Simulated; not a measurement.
# Ba: single points about a listed cell, part 2 of 2

Each case is one self-consistent run.

DFT PBE, scalar-relativistic, plane waves, PAW. The steps go on from the part before.

## Step 7: Variant: xc pbesol, occupations.method cold, occupations.width 0.025

File input.yaml:

```yaml
crystal:
  lattice:
    - [-2.58445, 2.58445, 2.58445]
    - [2.58445, -2.58445, 2.58445]
    - [2.58445, 2.58445, -2.58445]
  atoms:
    - { symbol: Ba, position: [0.0, 0.0, 0.0] }
basis:
  ecutwfc: 420
kpoints:
  mp_grid: { grid: [12, 12, 12] }
hamiltonian:
  xc: pbesol
scf:
  occupations: { method: cold, width: 0.025 }
output:
  forces: true
  eigenvalues: true
  stress: true
```

The run is started by

```sh
$ dft run input.yaml --threads 1 --pin off --max-ram 1331MiB --backend cpu --events-out ev --progress --plain --runs-dir out
```

The program printed, shortened:

```text
Warning: RAYON_NUM_THREADS=1 ignored (pool sized by the plan → 1); use --threads N
[...]
Pseudopotentials: kind: paw
Pseudopotential: Ba, paw, valence charge 10, recommended cutoff 420 eV (normal), Ba.paw
Functional definition: PBEsol
[...]
Crystal: 1 atoms, lattice volume = 69.050 Å³
Basis set: ecut = 420 eV, 1409 PW (Γ), exchange–correlation on 60×60×60 points (8 copies of the dense FFT grid, shifted against one another)
Bands: 9, of which v1, the nominal top of the filled ones, is band 5 counted from 1 (4 counted from 0)
Symmetry: 48 space group operations
Space group: Im-3m (ITA 229), of the structure as read, at distance tolerance 4.1e-5 Å
k-points: 72 of 1728
[...]
SCF iter   1: F=—  HF=-5862.561892 eV  |F-HF|=—  |Δ(HF+E_count)|=         —  Δρ=1.46e-3  dr2=1.21e-3  ethr=1.77e-3  ⟨swp⟩=8.3  Hψ=6720  notcnv=0
[...]
SCF iter   5: F=-5862.562288 eV  HF=-5862.562287 eV  |F-HF|=3.73e-8  |Δ(HF+E_count)|=   5.03e-7  S|Δr|=    0.00e0  Δρ=7.89e-6  dr2=3.65e-8  ethr=1.00e-9  ⟨swp⟩=6.9  Hψ=3996  notcnv=0
[...]
SCF converged after 5 iterations
Stability not checked: this state was not tested for a lower state beside it, because cold or Methfessel-Paxton smearing, or corrected tetrahedra, fill the levels in a way that the test cannot read (fill_not_monotonic; see scf.lower_state_search)
Free energy (F): -5862.562288 eV
[...]
E sigma→0 (E₀):  -5862.562148 eV
Entropy (-TS):   -0.000418 eV (-0.418 meV/atom)
Fermi energy:    5.087709 eV
[...]
--- Forces (eV/Å), atoms counted from 1 ---
  atom   1  Ba     0.00000000    -0.00000000    -0.00000000
[...]
--- Stress (GPa, compression-positive) ---
       -1.244153      -0.000000       0.000000
       -0.000000      -1.244153      -0.000000
        0.000000       0.000000      -1.244153
  P = ⅓ Tr σ = -1.2442 GPa (-12.442 kbar)
--- Band table (eV; the first three rows and the last of 72) ---
  k-point 0: bands = ["-23.9516", "-8.9198", "-8.9198", "-8.9198", "2.3645", "6.7867", "6.7867", "6.7867", "8.0981"]
[...]
```

It took 5.6 s on 1 thread of an x86-64 CPU, shared host; peak memory 0.36 GiB.

```
    run     ending   energy change  pressure (GPa)  gap (eV)  force (eV/Å)  cycles   time
 step 6  converged               -            -0.7      0.00          0.00       6  5.8 s
variant  converged  not comparable            -1.2      0.00          0.00       5  5.6 s
```

A change of functional puts the total energy on another scale; the pressure goes from -0.7 to -1.2 GPa. The smearing changed too.

## Step 8: A change within a subgroup

Against the listed cell: strain xx, yy, zz, yz, xz, xy = +1.4, +4.4, +1.4, +0.0, +0.0, +0.0 %.

File input.yaml:

```yaml
crystal:
  lattice:
    - [-2.533925, 2.608925, 2.533925]
    - [2.533925, -2.608925, 2.533925]
    - [2.533925, 2.608925, -2.533925]
  atoms:
    - { symbol: Ba, position: [0.0, 0.0, 0.0] }
basis:
  ecutwfc: 420
kpoints:
  mp_grid: { grid: [10, 10, 10] }
hamiltonian:
  xc: pbe
scf:
  occupations: { method: gaussian, width: 0.1 }
output:
  forces: true
  stress: true
  eigenvalues: true
```

The run is started by

```sh
$ dft run input.yaml --threads 1 --pin off --max-ram 1331MiB --backend cpu --events-out ev --progress --plain --runs-dir out
```

The program printed, shortened:

```text
Warning: RAYON_NUM_THREADS=1 ignored (pool sized by the plan → 1); use --threads N
[...]
[... 3 set-up lines as earlier in the session ...]
[...]
Crystal: 1 atoms, lattice volume = 67.005 Å³
Basis set: ecut = 420 eV, 1309 PW (Γ), exchange–correlation on 60×60×60 points (8 copies of the dense FFT grid, shifted against one another)
Bands: 9, of which v1, the nominal top of the filled ones, is band 5 counted from 1 (4 counted from 0)
[... 1 set-up line as earlier in the session ...]
Space group: I4/mmm (ITA 139), of the structure as read, at distance tolerance 4.1e-5 Å
k-points: 102 of 1000
[...]
SCF iter   1: F=—  HF=-5949.536285 eV  |F-HF|=—  |Δ(HF+E_count)|=         —  Δρ=8.77e-4  dr2=7.53e-4  ethr=1.77e-3  ⟨swp⟩=7.6  Hψ=9064  notcnv=0
[...]
SCF iter   6: F=-5949.536292 eV  HF=-5949.536292 eV  |F-HF|=9.12e-10  |Δ(HF+E_count)|=   1.92e-8  Δρ=1.15e-6  dr2=1.11e-9  ethr=1.94e-10  ⟨swp⟩=3.1  Hψ=3391  notcnv=0
[...]
SCF converged after 6 iterations
Free energy (F): -5949.536292 eV
[...]
E sigma→0 (E₀):  -5949.532815 eV
Entropy (-TS):   -0.006955 eV (-6.955 meV/atom)
Fermi energy:    5.374062 eV
[...]
--- Forces (eV/Å), atoms counted from 1 ---
  atom   1  Ba     0.00000000    -0.00000000     0.00000000
[...]
--- Stress (GPa, compression-positive) ---
       -0.419091       0.000000       0.000000
        0.000000      -0.527179      -0.000000
        0.000000      -0.000000      -0.419091
  P = ⅓ Tr σ = -0.4551 GPa (-4.551 kbar)
--- Band table (eV; the first three rows and the last of 102) ---
  k-point 0: bands = ["-23.5909", "-8.5733", "-8.5725", "-8.5725", "2.6781", "7.1017", "7.1017", "7.2622", "8.3540"]
[...]
```

Run time: 7.1 s. Hardware: 1 thread of an x86-64 CPU, shared host; peak memory 0.38 GiB.

## Step 9: Changed: basis.precision f64, mp_grid.grid [3, 3, 3], eigensolver.kind davidson

input.yaml: that of step 8 with these lines changed.

```diff
@@ -9,4 +9,5 @@
   ecutwfc: 420
+  precision: f64
 kpoints:
-  mp_grid: { grid: [10, 10, 10] }
+  mp_grid: { grid: [3, 3, 3] }
 hamiltonian:
@@ -15,5 +16,6 @@
   occupations: { method: gaussian, width: 0.1 }
+  eigensolver: { kind: davidson }
 output:
   forces: true
+  eigenvalues: true
   stress: true
-  eigenvalues: true
```

The run is started by

```sh
$ dft run input.yaml --threads 1 --pin off --max-ram 1331MiB --backend cpu --events-out ev --progress --plain --runs-dir out
```

The program printed, shortened:

```text
Warning: RAYON_NUM_THREADS=1 ignored (pool sized by the plan → 1); use --threads N
[...]
[... 3 set-up lines as earlier in the session ...]
[...]
Crystal: 1 atoms, lattice volume = 67.005 Å³
Basis set: ecut = 420 eV, 1309 PW (Γ), exchange–correlation on 60×60×60 points (8 copies of the dense FFT grid, shifted against one another)
Bands: 9, of which v1, the nominal top of the filled ones, is band 5 counted from 1 (4 counted from 0)
[... 2 set-up lines as earlier in the session ...]
k-points: 6 of 27
[...]
SCF iter   1: F=—  HF=-5949.429671 eV  |F-HF|=—  |Δ(HF+E_count)|=         —  Δρ=3.97e-4  dr2=1.37e-4  ethr=1.77e-3  ⟨swp⟩=12.8  Hψ=381  notcnv=0
[...]
SCF iter   6: F=-5949.430487 eV  HF=-5949.430488 eV  |F-HF|=8.02e-9  |Δ(HF+E_count)|=   1.21e-8  Δρ=3.01e-6  dr2=1.11e-8  ethr=1.49e-10  ⟨swp⟩=4.8  Hψ=145  notcnv=0
[...]
SCF converged after 6 iterations
Free energy (F): -5949.430487 eV
[...]
E sigma→0 (E₀):  -5949.416402 eV
Entropy (-TS):   -0.028171 eV (-28.171 meV/atom)
Fermi energy:    5.505332 eV
[...]
--- Forces (eV/Å), atoms counted from 1 ---
  atom   1  Ba     0.00000000    -0.00000000     0.00000000
[...]
--- Stress (GPa, compression-positive) ---
       -0.803612       0.000000       0.000000
        0.000000      -1.018292      -0.000000
        0.000000      -0.000000      -0.803612
  P = ⅓ Tr σ = -0.8752 GPa (-8.752 kbar)
--- Band table (eV; the first three rows and the last of 6) ---
  k-point 0: bands = ["-23.5498", "-8.5387", "-8.5353", "-8.5353", "2.6892", "7.1232", "7.1232", "7.2858", "8.3662"]
[...]
```

Run time: 1.5 s. Hardware: 1 thread of an x86-64 CPU, shared host; peak memory 0.29 GiB.

```
    run     ending    energy change  pressure (GPa)  gap (eV)  force (eV/Å)  cycles   time
 step 8  converged                0            -0.5      0.00          0.00       6  7.1 s
variant  converged  +105.8 meV/atom            -0.9      0.00          0.00       6  1.5 s
```

Changing the arithmetic precision, k-point mesh and solver moves the energy by +105.8 meV/atom, and the pressure goes from -0.5 to -0.9 GPa. Sampling errors of the energy have no fixed sign. Of the settings changed, the mesh is the one that moves energies this far. Cost: 1.5 s against 7.1 s. The variant is not converged in its settings.

## Step 10: A change within the space group

What differs from the listed cell: strain xx, yy, zz, yz, xz, xy = -3.7, -3.7, -3.7, +0.0, +0.0, +0.0 %.

File input.yaml:

```yaml
crystal:
  lattice:
    - [-2.4082, 2.4082, 2.4082]
    - [2.4082, -2.4082, 2.4082]
    - [2.4082, 2.4082, -2.4082]
  atoms:
    - { symbol: Ba, position: [0.0, 0.0, 0.0] }
basis:
  ecutwfc: 420
kpoints:
  mp_grid: { grid: [12, 12, 12] }
hamiltonian:
  xc: pbe
scf:
  occupations: { method: gaussian, width: 0.1 }
output:
  forces: true
  stress: true
  eigenvalues: true
```

The run is started by

```sh
$ dft run input.yaml --threads 1 --pin off --max-ram 1331MiB --backend cpu --events-out ev --progress --plain --runs-dir out
```

The program printed, shortened:

```text
Warning: RAYON_NUM_THREADS=1 ignored (pool sized by the plan → 1); use --threads N
[...]
[... 3 set-up lines as earlier in the session ...]
[...]
Crystal: 1 atoms, lattice volume = 55.865 Å³
Basis set: ecut = 420 eV, 1061 PW (Γ), exchange–correlation on 60×60×60 points (8 copies of the dense FFT grid, shifted against one another)
Bands: 9, of which v1, the nominal top of the filled ones, is band 5 counted from 1 (4 counted from 0)
[... 1 set-up line as earlier in the session ...]
Space group: Im-3m (ITA 229), of the structure as read, at distance tolerance 3.8e-5 Å
k-points: 72 of 1728
[...]
SCF iter   1: F=—  HF=-5949.516078 eV  |F-HF|=—  |Δ(HF+E_count)|=         —  Δρ=1.22e-3  dr2=1.13e-3  ethr=1.77e-3  ⟨swp⟩=7.6  Hψ=6398  notcnv=0
[...]
SCF iter   6: F=-5949.516429 eV  HF=-5949.516429 eV  |F-HF|=2.97e-9  |Δ(HF+E_count)|=   1.21e-9  Δρ=3.11e-6  dr2=8.13e-9  ethr=1.00e-9  ⟨swp⟩=5.7  Hψ=3670  notcnv=0
[...]
SCF converged after 6 iterations
Free energy (F): -5949.516429 eV
[...]
E sigma→0 (E₀):  -5949.513567 eV
Entropy (-TS):   -0.005723 eV (-5.723 meV/atom)
Fermi energy:    6.782238 eV
[...]
--- Forces (eV/Å), atoms counted from 1 ---
  atom   1  Ba     0.00000000    -0.00000000    -0.00000000
[...]
--- Stress (GPa, compression-positive) ---
        1.255178       0.000000      -0.000000
       -0.000000       1.255178       0.000000
        0.000000      -0.000000       1.255178
  P = ⅓ Tr σ = 1.2552 GPa (12.552 kbar)
--- Band table (eV; the first three rows and the last of 72) ---
  k-point 0: bands = ["-21.8878", "-6.7548", "-6.7548", "-6.7548", "4.0064", "8.7613", "8.7613", "8.7613", "10.3273"]
[...]
```

Wall time 4.6 s (1 thread of an x86-64 CPU, shared host); peak memory 0.36 GiB.

## Step 11: All points side by side

The summary covers parts 1 to 2.

| step | case | energy (meV/atom) | pressure (GPa) | largest force (eV/Å) | gap on the mesh (eV) |
| --- | --- | --- | --- | --- | --- |
| 2 | a distortion of lower symmetry | +0.0 | 0.9 | 0.00 | 0.00 |
| 3 | a distortion that keeps the symmetry | -14.9* | 0.0 | 0.00 | 0.00 |
| 4 | a change within the space group | -8.2* | 0.6 | 0.00 | 0.00 |
| 5 | a change within the space group | +2.9* | -0.8 | 0.00 | 0.00 |
| 6 | a distortion that keeps the symmetry | -2.5* | -0.7 | 0.00 | 0.00 |
| 8 | a change within a subgroup | -7.9 | -0.5 | 0.00 | 0.00 |
| 10 | a change within the space group | +11.4* | 1.3 | 0.00 | 0.00 |

Energies are counted from step 2, with the smearing taken to zero; a star marks another k mesh, which can shift energies by itself, so starred rows don't rank against the others. A gap of 0.00 means none on the mesh at this level.

What this shows: The distorted cells of the listed formula and level show no gap on the mesh.
